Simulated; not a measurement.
# AlGaSiH (quartet): correlated methods under varied settings at a displaced geometry (v1)

What do other methods and options give for AlGaSiH (quartet) at this geometry, and how long do they take?

The runs use an electronic-structure code, Gaussian basis; the settings change from run to run.

28 further runs of the same task are left out: 2 for a known fault of the program, 16 that didn't finish, 10 set aside as unsound or not needed. Runs told in other sessions of the task aren't counted.

## Step 1: What is computed

The geometry is a PBE0/def2-TZVP stationary point (not a proven minimum) with its atoms shifted at random (size 0.040 Å). No spin-orbit coupling is included. The filled d shell of Ga may be among the frozen orbitals whatever the setting's name suggests.

4 atoms, charge 0, spin multiplicity 4.

Atoms are counted from 1 here; the program's logs count them from 0.

Bond lengths: Ga1–Al2 2.654 Å, Ga1–H4 1.928 Å, Al2–Si3 2.440 Å, Al2–H4 1.800 Å. Angles: Al2–Ga1–H4 42.7°, Ga1–Al2–Si3 169.9°, Ga1–Al2–H4 46.6°, Si3–Al2–H4 123.4°, Ga1–H4–Al2 90.7°.

## Step 2: BCCD on ROHF/cc-pVDZ

File in.yaml:

```yaml
crystal:
  periodic: [false, false, false]
  atoms:
    - {symbol: Ga, position_ang: [0.002336, -0.281489, 2.305438]}
    - {symbol: Al, position_ang: [0.001505, -0.456463, -0.343045]}
    - {symbol: Si, position_ang: [0.049466, -0.191110, -2.767804]}
    - {symbol: H, position_ang: [-0.053306, 0.929062, 0.805412]}
basis:
  gaussian: {orbitals: cc-pVDZ}
magnetization: {spin_polarized: false, initial_magnetization: 3}
correlation: {method: bccd, electrons: outside_noble_gas}
```

The run is started by

```sh
$ dft run in.yaml --threads 1 --pin off --events-out ev --progress --plain --max-ram 2393MiB
```

The program printed, shortened:

```text
Functional definition: HF
  name "HF"
  cite "Fock, Z. Phys. 61, 126 (1930) doi:10.1007/BF01340294"
  parent pbe
[...]
733 factors; integrals over basis functions are off by at most 1.1e-3 eV
[...]
mean field -66791.55333697 eV, -2454.5443121929 hartree, gradient 4.4e-6 eV, S^2 3.750000; 18 other end points of the search recorded, 0 dependent functions left out
[...]
determinant -66791.55333697 eV, -2454.5443121929 hartree, with singles and doubles -66797.41482947 eV, -2454.7597180690 hartree
determinant -66790.77417261 eV, -2454.5156784307 hartree, with singles and doubles -66796.50019400 eV, -2454.7261058357 hartree
determinant -66790.59454871 eV, -2454.5090773742 hartree, with singles and doubles -66796.57698812 eV, -2454.7289279675 hartree
determinant -66789.77748035 eV, -2454.4790506657 hartree, with singles and doubles -66795.92302155 eV, -2454.7048951390 hartree
determinant -66789.46990722 eV, -2454.4677475618 hartree, with singles and doubles -66795.55277580 eV, -2454.6912888590 hartree
determinant -66789.36531879 eV, -2454.4639040078 hartree, with singles and doubles -66795.52810928 eV, -2454.6903823811 hartree
determinant -66788.80340193 eV, -2454.4432539439 hartree, with singles and doubles -66794.42837279 eV, -2454.6499678103 hartree
determinant -66788.65130376 eV, -2454.4376644394 hartree, with singles and doubles -66794.37785294 eV, -2454.6481112400 hartree
determinant -66788.45037364 eV, -2454.4302803935 hartree, with singles and doubles -66794.45161515 eV, -2454.6508219515 hartree
determinant -66788.40464239 eV, -2454.4285998012 hartree, with singles and doubles -66794.59631280 eV, -2454.6561394917 hartree
24 core orbitals not correlated: weight in the atoms' cores, before any rotation towards them, 1.000 or more for the frozen orbitals, at most 0.000 for the correlated occupied ones
reference -66791.55333697 eV, -2454.5443121929 hartree; 7, 4 occupied and 37, 40 virtual orbitals, 733 factors
second order -4.57368270 eV of doubles, -0.06157630 eV of singles
cycle   1  -5.87762109 eV  change   -1.6e-2 eV  update   3.0e-2
[...]
cycle  15  -5.86286748 eV  change   -2.7e-6 eV  update   8.0e-6
Total energy: -66797.41620446 eV, -2454.7597685990 hartree
```

It took 79 s on 1 thread of Arm Neoverse N1, shared host.

From the report: correlation -5.8629 eV; largest double amplitude 0.08.

## Step 3: CCSD(T) on ROHF/cc-pVDZ

Changes to in.yaml since step 2:

```diff
@@ -10,2 +10,2 @@
 magnetization: {spin_polarized: false, initial_magnetization: 3}
-correlation: {method: bccd, electrons: outside_noble_gas}
+correlation: {method: ccsd_t, electrons: valence}
```

Launched as before.

The program printed, shortened:

```text
Functional definition: HF
  name "HF"
  cite "Fock, Z. Phys. 61, 126 (1930) doi:10.1007/BF01340294"
  parent pbe
[...]
733 factors; integrals over basis functions are off by at most 1.1e-3 eV
[...]
mean field -66791.55333697 eV, -2454.5443121929 hartree, gradient 4.4e-6 eV, S^2 3.750000; 18 other end points of the search recorded, 0 dependent functions left out
[...]
determinant -66791.55333697 eV, -2454.5443121929 hartree, with singles and doubles -66797.91497483 eV, -2454.7780980721 hartree
determinant -66790.77417261 eV, -2454.5156784307 hartree, with singles and doubles -66797.00331220 eV, -2454.7445950882 hartree
determinant -66790.59454871 eV, -2454.5090773742 hartree, with singles and doubles -66797.08164428 eV, -2454.7474737392 hartree
determinant -66789.77748035 eV, -2454.4790506657 hartree, with singles and doubles -66796.42420157 eV, -2454.7233131653 hartree
[...]
determinant -66788.65130376 eV, -2454.4376644394 hartree, with singles and doubles -66794.88450017 eV, -2454.6667301824 hartree
determinant -66788.45037364 eV, -2454.4302803935 hartree, with singles and doubles -66794.93415512 eV, -2454.6685549680 hartree
determinant -66788.40464239 eV, -2454.4285998012 hartree, with singles and doubles -66795.07613372 eV, -2454.6737725854 hartree
19 core orbitals not correlated: weight in the atoms' cores, before any rotation towards them, 1.000 or more for the frozen orbitals, at most 0.000 for the correlated occupied ones
reference -66791.55333697 eV, -2454.5443121929 hartree; 12, 9 occupied and 37, 40 virtual orbitals, 733 factors
second order -5.06213334 eV of doubles, -0.06173843 eV of singles
cycle   1  -6.36046345 eV  change    1.2e-3 eV  update   6.1e-3
[...]
cycle   9  -6.37008319 eV  change    9.7e-6 eV  update   2.3e-5
perturbative correction -0.32878634 eV, -0.0120826750 hartree
Total energy: -66798.25220650 eV, -2454.7904911074 hartree
```

It took 94 s on 1 thread of Arm Neoverse N1, shared host.

From the report: correlation -6.6989 eV; T1 0.045; largest double amplitude 0.09.

## Step 4: BCCD on ROHF/6-31G

Changes to in.yaml since step 3:

```diff
@@ -8,4 +8,6 @@
 basis:
-  gaussian: {orbitals: cc-pVDZ}
+  gaussian: {orbitals: 6-31G}
 magnetization: {spin_polarized: false, initial_magnetization: 3}
-correlation: {method: ccsd_t, electrons: valence}
+correlation: {method: bccd, electrons: outside_noble_gas}
+accuracy: high
+output: {forces: true}
```

Same command.

The program printed, shortened:

```text
Functional definition: HF
  name "HF"
  cite "Fock, Z. Phys. 61, 126 (1930) doi:10.1007/BF01340294"
  parent pbe
[...]
1041 factors; integrals over basis functions are off by at most 4.3e-9 eV
[...]
mean field -66781.98817040 eV, -2454.1927988050 hartree, gradient 3.0e-8 eV, S^2 3.750000; 17 other end points of the search recorded, 0 dependent functions left out
[...]
determinant -66781.98817040 eV, -2454.1927988050 hartree, with singles and doubles -66785.46639997 eV, -2454.3206213838 hartree
determinant -66781.03562902 eV, -2454.1577935547 hartree, with singles and doubles -66784.50690581 eV, -2454.2853606240 hartree
determinant -66780.87633224 eV, -2454.1519395059 hartree, with singles and doubles -66784.57196157 eV, -2454.2877513788 hartree
determinant -66780.87435671 eV, -2454.1518669068 hartree, with singles and doubles -66784.57550822 eV, -2454.2878817159 hartree
[...]
24 core orbitals not correlated: weight in the atoms' cores, before any rotation towards them, 0.999 or more for the frozen orbitals, at most 0.001 for the correlated occupied ones
reference -66781.98817040 eV, -2454.1927988050 hartree; 7, 4 occupied and 26, 29 virtual orbitals, 1041 factors
second order -2.39735920 eV of doubles, -0.04166571 eV of singles
cycle   1  -3.50144480 eV  change   -2.3e-2 eV  update   4.8e-2
[...]
cycle  34  -3.47682001 eV  change  -1.2e-10 eV  update   1.2e-9
[...]
Total energy: -66785.46499042 eV, -2454.3205695838 hartree
Atom 0 at     0.002336    -0.281489     2.305438 Å, force     0.002065    -0.039718     0.624383 eV/Å
Atom 1 at     0.001505    -0.456463    -0.343045 Å, force     0.005055    -0.517704    -0.189859 eV/Å
Atom 2 at     0.049466    -0.191110    -2.767804 Å, force     0.006609     0.133103    -0.492933 eV/Å
Atom 3 at    -0.053306     0.929062     0.805412 Å, force    -0.013729     0.424319     0.058409 eV/Å
Dipole moment:    -0.007610    -0.018396     0.652271 e Å
```

Wall time 82 s (1 thread of Arm Neoverse N1, shared host).

From the report: correlation -3.4768 eV; largest double amplitude 0.11.

## Step 5: BCCD(T) on UHF/cc-pVDZ

Changes to in.yaml since step 4:

```diff
@@ -8,6 +8,5 @@
 basis:
-  gaussian: {orbitals: 6-31G}
-magnetization: {spin_polarized: false, initial_magnetization: 3}
-correlation: {method: bccd, electrons: outside_noble_gas}
+  gaussian: {orbitals: cc-pVDZ}
+magnetization: {spin_polarized: true, initial_magnetization: 3}
+correlation: {method: bccd_t, electrons: outside_noble_gas}
 accuracy: high
-output: {forces: true}
```

The command is unchanged.

The program printed, shortened:

```text
Functional definition: HF
  name "HF"
  cite "Fock, Z. Phys. 61, 126 (1930) doi:10.1007/BF01340294"
  parent pbe
[...]
1400 factors; integrals over basis functions are off by at most 4.5e-9 eV
[...]
mean field -66791.79502425 eV, -2454.5531940365 hartree, gradient 5.5e-8 eV, S^2 3.857406; 15 other end points of the search recorded, 0 dependent functions left out
determinant -66791.79502425 eV, -2454.5531940365 hartree, with singles and doubles -66797.43595869 eV, -2454.7604945535 hartree
determinant -66790.71233763 eV, -2454.5134060372 hartree, with singles and doubles -66796.53112848 eV, -2454.7272426566 hartree
determinant -66790.34983963 eV, -2454.5000844811 hartree, with singles and doubles -66795.62186265 eV, -2454.6938277539 hartree
determinant -66789.65593745 eV, -2454.4745840465 hartree, with singles and doubles -66795.52352757 eV, -2454.6902140061 hartree
determinant -66789.02105376 eV, -2454.4512525013 hartree, with singles and doubles -66794.39728957 eV, -2454.6488255230 hartree
determinant -66788.90660386 eV, -2454.4470465448 hartree, with singles and doubles -66794.20464448 eV, -2454.6417459466 hartree
24 core orbitals not correlated: weight in the atoms' cores, before any rotation towards them, 1.000 or more for the frozen orbitals, at most 0.000 for the correlated occupied ones
reference -66791.79502425 eV, -2454.5531940365 hartree; 7, 4 occupied and 37, 40 virtual orbitals, 1400 factors
second order -4.36831415 eV of doubles, -0.00000000 eV of singles
cycle   1  -5.63301691 eV  change    7.9e-3 eV  update   2.0e-2
[...]
cycle  35  -5.62241660 eV  change   1.8e-10 eV  update  7.8e-10
perturbative correction -0.29920752 eV, -0.0109956736 hartree
Total energy: -66797.71664837 eV, -2454.7708097092 hartree
```

Wall time 93 s (1 thread of Arm Neoverse N1, shared host); peak memory 0.32 GiB.

From the report: ⟨S²⟩ of the determinant 3.857 (pure quartet: 3.75); correlation -5.9216 eV; largest double amplitude 0.08.

## Step 6: The runs in one table

```csv
level,correlated,functions,energy (eV),time
BCCD on ROHF/cc-pVDZ,outside noble gas,68,-66797.4162,79 s
CCSD(T) on ROHF/cc-pVDZ,valence,68,-66798.2522,94 s
BCCD on ROHF/6-31G,outside noble gas,57,-66785.4650,82 s
BCCD(T) on UHF/cc-pVDZ,outside noble gas,68,-66797.7166,93 s
```

## Step 7: What came out

| quantity | value |
| --- | --- |
| runs | 4 |
| quickest | BCCD on ROHF/cc-pVDZ, 79 s |
| slowest | CCSD(T) on ROHF/cc-pVDZ, 94 s |

**Reading.** Total energies in different bases, with other cores or another treatment of relativity can't be set against each other. «valence» and «outside noble gas» are the program's key words; the logs give how many orbitals each freezes, and for Ga to Kr the 3d shell needn't follow the word's plain sense. The times lie within a factor of two.
